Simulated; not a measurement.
**Cd3HgO4: a trial structure relaxed**

The task: take a trial cell of Cd3HgO4 to zero force and stress.

Program: an electronic-structure code. Level of theory: DFT PBE, scalar-relativistic, plane waves, PAW. These are calculated values, not measurements.

### Step 1. The starting structure

Symmetry: P4/mmm, No. 123, tetragonal system. The conventional cell has a = 3.630 Å, b = 3.630 Å, c = 10.267 Å, α = 90.00°, β = 90.00°, γ = 90.00°. Around Cd (site symmetry 4mm) lie 6 O at 2.57 Å. Around Cd (site symmetry 4/mmm) lie 6 O at 2.57 Å. Hg (site symmetry 4/mmm) is surrounded by 6 O at 2.57 Å. Around O (site symmetry 4/mmm) lie 2 Cd at 2.57 Å and 4 Hg at 2.57 Å. O (site symmetry 4mm) is surrounded by 5 Cd at 2.57 Å and 1 Hg at 2.57 Å. Around O (site symmetry 4/mmm) lie 6 Cd at 2.57 Å.

Structure file:

```
CELL_PARAMETERS angstrom
3.62995 0.00000 0.00000
0.00000 3.62995 0.00000
0.00000 0.00000 10.26705
ATOMIC_POSITIONS crystal
Cd 0.00000 0.00000 0.75000
Cd 0.00000 0.00000 0.25000
Cd 0.50000 0.50000 0.50000
Hg 0.50000 0.50000 0.00000
O 0.00000 0.00000 0.00000
O 0.50000 0.50000 0.25000
O 0.00000 0.00000 0.50000
O 0.50000 0.50000 0.75000
```

The start is an ordering of an alloy on its end members' structure types: elements ordered on the sites of the CdO type, Cd/Hg on Cd (P4/mmm, No. 123).

### Step 2. Probe: one point on a coarse mesh

Input file input.yaml:

```yaml
crystal:
  lattice:
    - [3.62995204, 0.0, 0.0]
    - [0.0, 3.62995204, 0.0]
    - [0.0, 0.0, 10.26705481]
  atoms:
    - { symbol: Cd, position: [0.0, 0.0, 0.75] }
    - { symbol: Cd, position: [0.0, 0.0, 0.25] }
    - { symbol: Cd, position: [0.5, 0.5, 0.5] }
    - { symbol: Hg, position: [0.5, 0.5, 0.0] }
    - { symbol: O, position: [0.0, 0.0, 0.0] }
    - { symbol: O, position: [0.5, 0.5, 0.25] }
    - { symbol: O, position: [0.0, 0.0, 0.5] }
    - { symbol: O, position: [0.5, 0.5, 0.75] }
basis:
  ecutwfc: 420
kpoints:
  mp_grid: { grid: [6, 6, 2] }
hamiltonian:
  xc: pbe
scf:
  occupations: { method: gaussian, width: 0.1 }
  lower_state_search: "off"
output:
  forces: true
  stress: true
  eigenvalues: true
```

On the command line:

```
dft run input.yaml --threads 1 --pin off --max-ram 2560MiB --backend cpu --events-out ev --progress --plain --runs-dir out
```

The log of the run, shortened:

```text
[...]
SCF converged after 8 iterations
Free energy (F): -40841.573345 eV
[...]
E sigma→0 (E₀):  -40841.571764 eV
Entropy (-TS):   -0.003162 eV (-0.395 meV/atom)
Fermi energy:    8.948914 eV
[...]
--- Forces (eV/Å), atoms counted from 1 ---
  atom   1  Cd    -0.00000000     0.00000000     0.01354506
  atom   2  Cd    -0.00000000     0.00000000    -0.01354506
  atom   3  Cd     0.00000000     0.00000000     0.00000000
  atom   4  Hg     0.00000000     0.00000000     0.00000000
  atom   5  O     -0.00000000     0.00000000     0.00000000
  atom   6  O      0.00000000     0.00000000     0.23615536
  atom   7  O     -0.00000000     0.00000000     0.00000000
  atom   8  O      0.00000000     0.00000000    -0.23615536
[...]
--- Stress (GPa, compression-positive) ---
      -14.853703       0.000000       0.000000
        0.000000     -14.853703       0.000000
        0.000000       0.000000     -14.727495
  P = ⅓ Tr σ = -14.8116 GPa (-148.116 kbar)
--- Band table (eV; the first three rows and the last of 20) ---
[...]
```

Run time: 3.2 s. Hardware: 1 thread of AMD EPYC 9R45 (Zen 5), shared host; peak memory 0.49 GiB.

The probe gives pressure -14.8 GPa, largest force 0.24 eV/Å, gap on this mesh none (metal). A guess like this is first relaxed loosely on the coarse mesh.

(Part 1 of 3 ends here.)
